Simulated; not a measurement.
# C₂H₅BO₂: single points with varied inputs

Aim: run C₂H₅BO₂ under a spread of inputs, and see what each costs and gives.

Method: the settings change from run to run; program: unnamed code, Gaussian basis.

**1. The geometry**

The geometry comes from an earlier relaxation with PBE0-D4 in a triple-zeta def2 set; it is a stationary point, not always the lowest conformer.

SMILES `BC(=O)OC`, 10 atoms, charge 0, spin multiplicity 1.

Atoms are counted from 1 here; the program's logs count them from 0.

Bond lengths: B1–C2 1.558 Å, B1–H6 1.191 Å, B1–H7 1.191 Å, C2–O3 1.213 Å, C2–O4 1.326 Å, O4–C5 1.431 Å, C5–H8 1.090 Å, C5–H9 1.087 Å, C5–H10 1.090 Å. Angles: C2–B1–H6 119.0°, C2–B1–H7 119.0°, H6–B1–H7 121.6°, B1–C2–O3 112.6°, B1–C2–O4 122.9°, O3–C2–O4 124.6°, C2–O4–C5 115.7°, O4–C5–H8 110.5°, O4–C5–H9 105.7°, O4–C5–H10 110.5°, H8–C5–H9 110.6°, H8–C5–H10 109.0°, H9–C5–H10 110.6°.

As a file:

```xyz
10

B    -1.0155    0.1082   -1.8116
C    -0.0644    0.1632   -0.5791
O     0.9578    0.7753   -0.8068
O    -0.3587   -0.4033    0.5828
C     0.6262   -0.2576    1.6109
H    -1.7815    1.0029   -1.9900
H    -0.8661   -0.7556   -2.6181
H     0.7877    0.7966    1.8377
H     0.2258   -0.7777    2.4774
H     1.5716   -0.7030    1.2997
```

**2. wB97X/6-31G***

Set apart from the defaults: charge -1, multiplicity 2, restricted open-shell orbitals.

Input file in.yaml:

```yaml
crystal:
  periodic: [false, false, false]
  atoms:
    - {symbol: B, position_ang: [-1.015479, 0.108233, -1.811552]}
    - {symbol: C, position_ang: [-0.064413, 0.163165, -0.579148]}
    - {symbol: O, position_ang: [0.957802, 0.775307, -0.806814]}
    - {symbol: O, position_ang: [-0.358724, -0.403327, 0.582794]}
    - {symbol: C, position_ang: [0.626223, -0.257604, 1.610861]}
    - {symbol: H, position_ang: [-1.781507, 1.002926, -1.990022]}
    - {symbol: H, position_ang: [-0.866058, -0.755632, -2.618117]}
    - {symbol: H, position_ang: [0.787747, 0.796640, 1.837699]}
    - {symbol: H, position_ang: [0.225846, -0.777676, 2.477400]}
    - {symbol: H, position_ang: [1.571564, -0.703031, 1.299699]}
basis:
  gaussian: {orbitals: "6-31G*"}
total_charge: -1
magnetization: {spin_polarized: false, initial_magnetization: 1}
hamiltonian: {xc: {name: wB97X}}
output: {forces: true}
```

The run is started by

```console
dft run in.yaml --threads 2 --pin off --events-out ev --progress --plain --max-ram 4352MiB
```

Output (excerpt; [...] marks lines left out):

```text
Functional definition: wB97X
  name "wB97X"
  cite "Chai & Head-Gordon, J. Chem. Phys. 128, 084106 (2008) doi:10.1063/1.2834918"
  cite "Becke, J. Chem. Phys. 107, 8554 (1997) doi:10.1063/1.475007"
[...]
  # The coefficients of nought are those of the uniform gas.
[...]
      + exact_x_lr(omega)
[...]
      + integral(e_c_pw_opposite_spin*poly(b97_u_opposite, 1, cos1, cos2, cos3, cos4))
841 factors; integrals over basis functions are off by at most 9.4e-4 eV
222 factors; integrals over basis functions are off by at most 4.4e-6 eV
[...]
mean field -6922.30120651 eV, -254.3898772351 hartree, gradient 6.4e-5 eV, S^2 0.750000; 0 other end points of the search recorded, 0 dependent functions left out
[...]
reference -6922.30118804 eV, -254.3898765561 hartree; 20, 19 occupied and 65, 66 virtual orbitals, 841 factors
Total energy: -6922.30118804 eV, -254.3898765561 hartree
Atom 0 at    -1.015479     0.108233    -1.811552 Å, force    -1.513639    -0.797499     0.028930 eV/Å
Atom 1 at    -0.064413     0.163165    -0.579148 Å, force    -0.849105     0.799888    -3.476443 eV/Å
Atom 2 at     0.957802     0.775307    -0.806814 Å, force     2.395464     0.526599     2.007551 eV/Å
Atom 3 at    -0.358724    -0.403327     0.582794 Å, force     0.283384    -0.631745     2.183724 eV/Å
Atom 4 at     0.626223    -0.257604     1.610861 Å, force    -0.395449    -0.006363    -0.555594 eV/Å
Atom 5 at    -1.781507     1.002926    -1.990022 Å, force    -0.336582     0.467432    -0.089456 eV/Å
Atom 6 at    -0.866058    -0.755632    -2.618117 Å, force     0.119979    -0.404199    -0.402273 eV/Å
Atom 7 at     0.787747     0.796640     1.837699 Å, force     0.122585     0.145762     0.060918 eV/Å
Atom 8 at     0.225846    -0.777676     2.477400 Å, force    -0.025801    -0.097625     0.236344 eV/Å
Atom 9 at     1.571564    -0.703031     1.299699 Å, force     0.199164    -0.002251     0.006300 eV/Å
Dipole moment:     0.711322    -0.204197     1.610842 e Å
```

Wall time 6 s (2 threads of Intel Xeon Platinum 8488C, shared host).

Largest force 3.667 eV/Å.

**3. revPBE0/6-31++G****

Set apart from the defaults: charge -1, multiplicity 2, density fitting with def2-universal-jkfit, a grid of angular degree 23, D4 dispersion.

Edit in.yaml of step 2 so:

```diff
@@ -14,6 +14,5 @@
 basis:
-  gaussian: {orbitals: "6-31G*"}
+  gaussian: {orbitals: "6-31++G**", fitting: {mean_field: def2-universal-jkfit}, final_grid: {core_spheres: 8, valence_spheres: 7, degree: 23}}
 total_charge: -1
-magnetization: {spin_polarized: false, initial_magnetization: 1}
-hamiltonian: {xc: {name: wB97X}}
-output: {forces: true}
+magnetization: {spin_polarized: true, initial_magnetization: 1}
+hamiltonian: {xc: {name: revPBE0}, dispersion: d4}
```

The command is unchanged.

Output (excerpt; [...] marks lines left out):

```text
Functional definition: revPBE0
  name "revPBE0"
  cite "Zhang & Yang, Phys. Rev. Lett. 80, 890 (1998) doi:10.1103/PhysRevLett.80.890"
  cite "Adamo & Barone, J. Chem. Phys. 110, 6158 (1999) doi:10.1063/1.478522"
  cite "Perdew, Burke & Ernzerhof, Phys. Rev. Lett. 77, 3865 (1996) doi:10.1103/PhysRevLett.77.3865"
[...]
469 factors; integrals over basis functions are off by at most 2.4e-1 eV
[...]
mean field -6922.13190429 eV, -254.3836554931 hartree, gradient 1.1e-5 eV, S^2 0.753561; 7 other end points of the search recorded, 0 dependent functions left out
reference -6922.13195741 eV, -254.3836574454 hartree; 20, 19 occupied and 105, 106 virtual orbitals, 469 factors
Total energy: -6922.57699078 eV, -254.4000121199 hartree
```

It took 5.5 s on 2 threads of Intel Xeon Platinum 8488C, shared host.

⟨S²⟩ 0.754.

**4. PBE0/6-31G**

This run has unrestricted orbitals.

Edit in.yaml of step 3 so:

```diff
@@ -14,5 +14,4 @@
 basis:
-  gaussian: {orbitals: "6-31++G**", fitting: {mean_field: def2-universal-jkfit}, final_grid: {core_spheres: 8, valence_spheres: 7, degree: 23}}
-total_charge: -1
-magnetization: {spin_polarized: true, initial_magnetization: 1}
-hamiltonian: {xc: {name: revPBE0}, dispersion: d4}
+  gaussian: {orbitals: 6-31G}
+magnetization: {spin_polarized: true, initial_magnetization: 0}
+hamiltonian: {xc: {name: PBE0}}
```

The command is unchanged.

Output:

```text
Functional definition: PBE0
  name "PBE0"
  cite "Adamo & Barone, J. Chem. Phys. 110, 6158 (1999) doi:10.1063/1.478522"
  cite "Perdew, Burke & Ernzerhof, Phys. Rev. Lett. 77, 3865 (1996) doi:10.1103/PhysRevLett.77.3865"
  parent pbe
  parameter a = 0.25
  parameter kappa = 0.804
  parameter beta = 0.06672455060314922
  exchange = (1 - a)*pbe_x(kappa = kappa, mu = beta*pi^2/3) + a*exact_x
  correlation = pbe_c(beta = beta)
690 factors; integrals over basis functions are off by at most 2.2e-4 eV
mean field evaluation 1: about -6910.2948 eV, gradient 3.2e1 eV
mean field evaluation 2: about -6896.0313 eV, gradient 6.8e1 eV
mean field evaluation 4: about -6914.1550 eV, gradient 4.7e0 eV
mean field evaluation 8: about -6914.4774 eV, gradient 1.2e-1 eV
mean field evaluation 16: about -6914.4775 eV, gradient 2.7e-5 eV
mean field -6914.47752482 eV, -254.1023622360 hartree, gradient 2.7e-5 eV, S^2 0.000000; 0 other end points of the search recorded, 0 dependent functions left out
reference -6914.47754276 eV, -254.1023628953 hartree; 19, 19 occupied and 36, 36 virtual orbitals, 690 factors
Total energy: -6914.47754276 eV, -254.1023628953 hartree
```

Wall time 1.3 s (2 threads of Intel Xeon Platinum 8488C, shared host).

⟨S²⟩ 0.000.

**5. PBE-QIDH/6-31G**

Options: a grid of angular degree 47.

Edit in.yaml of step 4 so:

```diff
@@ -14,4 +14,4 @@
 basis:
-  gaussian: {orbitals: 6-31G}
-magnetization: {spin_polarized: true, initial_magnetization: 0}
-hamiltonian: {xc: {name: PBE0}}
+  gaussian: {orbitals: 6-31G, final_grid: {core_spheres: 20, valence_spheres: 16, degree: 47}}
+hamiltonian: {xc: {name: PBE-QIDH}}
+output: {forces: true}
```

The command is unchanged.

Output (excerpt; [...] marks lines left out):

```text
Functional definition: PBE-QIDH
  name "PBE-QIDH"
  cite "Brémond, Sancho-García, Pérez-Jiménez & Adamo, J. Chem. Phys. 141, 031101 (2014) doi:10.1063/1.4890314"
  cite "Perdew, Burke & Ernzerhof, Phys. Rev. Lett. 77, 3865 (1996) doi:10.1103/PhysRevLett.77.3865"
[...]
690 factors; integrals over basis functions are off by at most 2.2e-4 eV
[...]
mean field -6903.81858268 eV, -253.7106533373 hartree, gradient 7.3e-6 eV, S^2 0.000000; 0 other end points of the search recorded, 0 dependent functions left out
5 core orbitals not correlated: weight in the atoms' cores, before any rotation towards them, 1.000 or more for the frozen orbitals, at most 0.000 for the correlated occupied ones
reference -6903.81859036 eV, -253.7106536196 hartree; 14, 14 occupied and 36, 36 virtual orbitals, 690 factors
second order -14.93855034 eV of doubles, -0.00000000 eV of singles
[...]
Atom 0 at    -1.015479     0.108233    -1.811552 Å, force    -0.252147    -0.116769    -0.041240 eV/Å
Atom 1 at    -0.064413     0.163165    -0.579148 Å, force    -2.138579    -0.683719    -1.198762 eV/Å
Atom 2 at     0.957802     0.775307    -0.806814 Å, force     2.493840     1.402556    -0.299599 eV/Å
Atom 3 at    -0.358724    -0.403327     0.582794 Å, force    -0.786368    -0.583009     0.486611 eV/Å
Atom 4 at     0.626223    -0.257604     1.610861 Å, force     0.679804    -0.042243     1.114781 eV/Å
Atom 5 at    -1.781507     1.002926    -1.990022 Å, force     0.042568    -0.079061    -0.019569 eV/Å
Atom 6 at    -0.866058    -0.755632    -2.618117 Å, force    -0.038249     0.075643     0.036144 eV/Å
Atom 7 at     0.787747     0.796640     1.837699 Å, force     0.010789    -0.080571    -0.005449 eV/Å
Atom 8 at     0.225846    -0.777676     2.477400 Å, force     0.042949     0.062785    -0.111748 eV/Å
Atom 9 at     1.571564    -0.703031     1.299699 Å, force    -0.054606     0.044389     0.038832 eV/Å
Dipole moment:    -0.123889    -0.171250     0.300077 e Å
```

It took 3.8 s on 2 threads of Intel Xeon Platinum 8488C, shared host.

Largest force 2.877 eV/Å, dipole 1.76 D.

**6. r2SCAN50/aug-cc-pVTZ**

Set apart from the defaults: density fitting with cc-pVTZ-jkfit, D3(BJ) dispersion.

Edit in.yaml of step 5 so:

```diff
@@ -14,4 +14,3 @@
 basis:
-  gaussian: {orbitals: 6-31G, final_grid: {core_spheres: 20, valence_spheres: 16, degree: 47}}
-hamiltonian: {xc: {name: PBE-QIDH}}
-output: {forces: true}
+  gaussian: {orbitals: aug-cc-pVTZ, fitting: {mean_field: cc-pVTZ-jkfit}}
+hamiltonian: {xc: {name: r2SCAN50}, dispersion: d3bj}
```

Launched as before.

Output (excerpt; [...] marks lines left out):

```text
Warning: the engine holds no damping parameters fitted to this dispersion correction and functional, so the run takes those fitted to r2scan50 beside the three-body term, which d3bj leaves out (hamiltonian.dispersion, under Limitations)
Functional definition: r2SCAN50
  name "r2SCAN50"
  cite "Bursch, Neugebauer, Ehlert & Grimme, J. Chem. Phys. 156, 134105 (2022) doi:10.1063/5.0086040"
  cite "Furness, Kaplan, Ning, Perdew & Sun, J. Phys. Chem. Lett. 11, 8208 (2020) doi:10.1021/acs.jpclett.0c02405"
  cite "Furness, Kaplan, Ning, Perdew & Sun, J. Phys. Chem. Lett. 11, 9248 (2020) doi:10.1021/acs.jpclett.0c03077"
  parent r2scan
[...]
545 factors; integrals over basis functions are off by at most 6.9e-1 eV
[...]
mean field -6922.03552478 eV, -254.3801136113 hartree, gradient 2.1e-5 eV, S^2 0.000000; 0 other end points of the search recorded, 0 dependent functions left out
reference -6922.03553564 eV, -254.3801140105 hartree; 19, 19 occupied and 326, 326 virtual orbitals, 545 factors
Total energy: -6922.09020575 eV, -254.3821231002 hartree
```

Run time: 6.5 s. Hardware: 2 threads of Intel Xeon Platinum 8488C, shared host; peak memory 0.61 GiB.

[end of part 1 of 2]
